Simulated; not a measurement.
# CoPtO2: properties at the relaxed cell

Aim: for CoPtO2, compare with the cell as listed.

Computed with an electronic-structure code (DFT PBE+U, scalar-relativistic, plane waves, PAW, unless a step's input says otherwise).

## 1. The structure to begin with

The structure is trigonal, space group R-3m (No. 166). Conventional cell: a = 2.858 Å, b = 2.858 Å, c = 17.900 Å, α = 90.00°, β = 90.00°, γ = 120.00°. Co (site symmetry -3m) has 6 O at 1.92 Å as nearest neighbours. Pt (site symmetry -3m) is surrounded by 2 O at 2.00 Å. Around O (site symmetry 3m) lie 3 Co at 1.92 Å and 1 Pt at 2.00 Å.

Coordinates:

```cif
data_structure
_symmetry_space_group_name_H-M 'P 1'
_symmetry_Int_Tables_number 1
_cell_length_a 6.1905
_cell_length_b 6.1905
_cell_length_c 6.1905
_cell_angle_alpha 26.690
_cell_angle_beta 26.690
_cell_angle_gamma 26.690
_cell_volume 42.20
loop_
_atom_site_label
_atom_site_type_symbol
_atom_site_fract_x
_atom_site_fract_y
_atom_site_fract_z
_atom_site_occupancy
Co1 Co 0.50000 0.50000 0.50000 1
Pt1 Pt 0.00000 0.00000 0.00000 1
O1 O 0.88803 0.88803 0.88803 1
O2 O 0.11197 0.11197 0.11197 1
```

It goes back to an entry of the Materials Project.

This cell was relaxed beforehand with the same method: volume 10.55 Å³/atom, gap on the mesh none (metal).

## 2. Back to the database's cell

The input, input.yaml:

```yaml
crystal:
  lattice:
    - [1.4122699173, 0.8153744169, 5.9393891094]
    - [-1.4122699173, 0.8153744169, 5.9393891094]
    - [0.0, -1.6307488338, 5.9393891094]
  atoms:
    - { symbol: Co, position: [0.5, 0.5, 0.5] }
    - { symbol: Pt, position: [0.0, 0.0, 0.0] }
    - { symbol: O, position: [0.88775597, 0.88775597, 0.88775597] }
    - { symbol: O, position: [0.11224403, 0.11224403, 0.11224403] }
basis:
  ecutwfc: 420
kpoints:
  mp_grid: { grid: [18, 18, 18] }
hamiltonian:
  xc: pbe
  hubbard: { sites: [{ species: Co, l: d, u_eff: 3.32 }] }
scf:
  occupations: { method: gaussian, width: 0.1 }
output:
  forces: true
  stress: true
  eigenvalues: true
  populations: true
```

Started as:

```
$ dft run input.yaml --threads 1 --pin off --max-ram 2560MiB --backend cpu --events-out ev --progress --plain --runs-dir out
```

Standard output, shortened:

```text
[...]
SCF converged after 15 iterations
Free energy (F): -18780.682912 eV
[...]
E sigma→0 (E₀):  -18780.681412 eV
Entropy (-TS):   -0.003001 eV (-0.750 meV/atom)
Fermi energy:    16.542729 eV
[...]
--- Forces (eV/Å), atoms counted from 1 ---
  atom   1  Co     0.00000000     0.00000000    -0.00000000
  atom   2  Pt    -0.00000000     0.00000000     0.00000000
  atom   3  O      0.00000000     0.00000000     0.28493916
  atom   4  O      0.00000000    -0.00000000    -0.28493916
[...]
--- Stress (GPa, compression-positive) ---
        7.413945       0.000000       0.000000
        0.000000       7.413945       0.000000
        0.000000       0.000000       5.632006
  P = ⅓ Tr σ = 6.8200 GPa (68.200 kbar)
--- Band table (eV; the first three rows and the last of 580) ---
[...]
Occupation matrices written to <dir>
--- Löwdin populations: 4 sites ---
  site symbol       q [e]
     0     Co     15.9217
     1     Pt     17.5418
     2      O      6.6687
     3      O      6.6687
  spilling = 0.004236 (of n_electrons = 47.000000)
```

Run time: 69 s. Hardware: 1 thread of Arm Neoverse V2, shared host; peak memory 1.2 GiB.

Per atom:

```
atom  Löwdin electrons
 Co1             15.92
 Pt2             17.54
  O3              6.67
  O4              6.67
```

The Löwdin counts miss 0.20 of the 47 electrons, which the atomic orbitals do not span, so they are no charges.

## 3. The listed cell with its atoms relaxed

Changes to input.yaml since step 2:

```diff
@@ -23,2 +23,5 @@
   eigenvalues: true
-  populations: true
+relax:
+  adjacent_minimum: "off"
+  f_tol: 0.01
+  max_steps: 40
```

Started as:

```
$ dft run input.yaml --threads 1 --pin off --max-ram 2560MiB --backend cpu --events-out ev --progress --plain --runs-dir out
```

Standard output, shortened:

```text
Warning: output.stress: scf.convergence.dr2_threshold = 1e-7 eV (the SCF's general default) is looser than the 4e-10 eV advised for a printed stress (1e-10 eV for each atom of the cell: 4). What an SCF threshold leaves in a stress goes as its square root, and in the free energy as the [...]
Warning: RAYON_NUM_THREADS=1 ignored (pool sized by the plan → 1); use --threads N
[...]
Co: projections on atomic orbitals take those of the free atom [Ne] 3s2 3p6 3d7 4s2, of charge +0.00 (hamiltonian.pseudopotentials.projection_atoms); the dataset's partial waves leave at most 1.4e-6 of an orbital's norm unspanned inside its sphere
Pt: projections on atomic orbitals take those of the free atom [Kr 4d10 4f14] 5s2 5p6 5d9 6s1, of charge +0.00 (hamiltonian.pseudopotentials.projection_atoms); the dataset's partial waves leave at most 9.1e-5 of an orbital's norm unspanned inside its sphere
[...]
Free energy (F): -18780.685568 eV
[...]
E sigma→0 (E₀):  -18780.684047 eV
Entropy (-TS):   -0.003042 eV (-0.760 meV/atom)
Fermi energy:    16.537396 eV
[...]
--- Forces (eV/Å), atoms counted from 1 ---
  atom   1  Co     0.00000000     0.00000000    -0.00000000
  atom   2  Pt     0.00000000     0.00000000    -0.00000000
  atom   3  O      0.00000000     0.00000000     0.00009214
  atom   4  O      0.00000000    -0.00000000    -0.00009214
[...]
--- Stress (GPa, compression-positive) ---
        6.757883       0.000000       0.000000
        0.000000       6.757883       0.000000
        0.000000       0.000000       6.579670
  P = ⅓ Tr σ = 6.6985 GPa (66.985 kbar)
--- Band table (eV; the first three rows and the last of 580) ---
[...]
Occupation matrices written to <dir>
--- Relaxed structure (4 steps of the walk, 4 accepted, 0 SCFs on fresh bases) ---
  F+E_penalty+E_count = -18780.68556810 eV   max|allowed force component| = 9.214e-5 eV/Å
  atoms:
    - { symbol: Co, position: [0.5, 0.5, 0.5] }
    - { symbol: Pt, position: [-9.980915814968606e-36, -1.282198323537411e-35, 2.5505098873860975e-35] }
    - { symbol: O, position: [0.8882778626181116, 0.8882778626181116, 0.8882778626181116] }
    - { symbol: O, position: [0.11172213738188846, 0.11172213738188846, 0.11172213738188846] }
```

It took 2.8 min on 1 thread of Arm Neoverse V2, shared host; peak memory 1.2 GiB.

The steps of the relaxation:

| step | energy from step 1 (eV/cell) | largest force component (eV/Å) |
| --- | --- | --- |
| 1 | 0.0000 | 0.2850 |
| 2 | -0.0021 | 0.1313 |
| 3 | -0.0027 | 0.0004 |
| 4 | -0.0027 | 0.0001 |

Step 1 is the start.

## 4. Summary of results

```
                  quantity                                                           value
               listed cell  6.6 meV/atom above the relaxed cell, 6.8 GPa, gap none (metal)
listed cell, atoms relaxed  5.9 meV/atom above the relaxed cell, 6.7 GPa, gap none (metal)
```

**Reading.** Held at the listed cell, the crystal is under 6.7 GPa and lies 5.9 meV/atom higher. The runs treat Pt without spin-orbit coupling. Spin polarisation is off in the runs that give these values; a magnetic solution could lie lower.
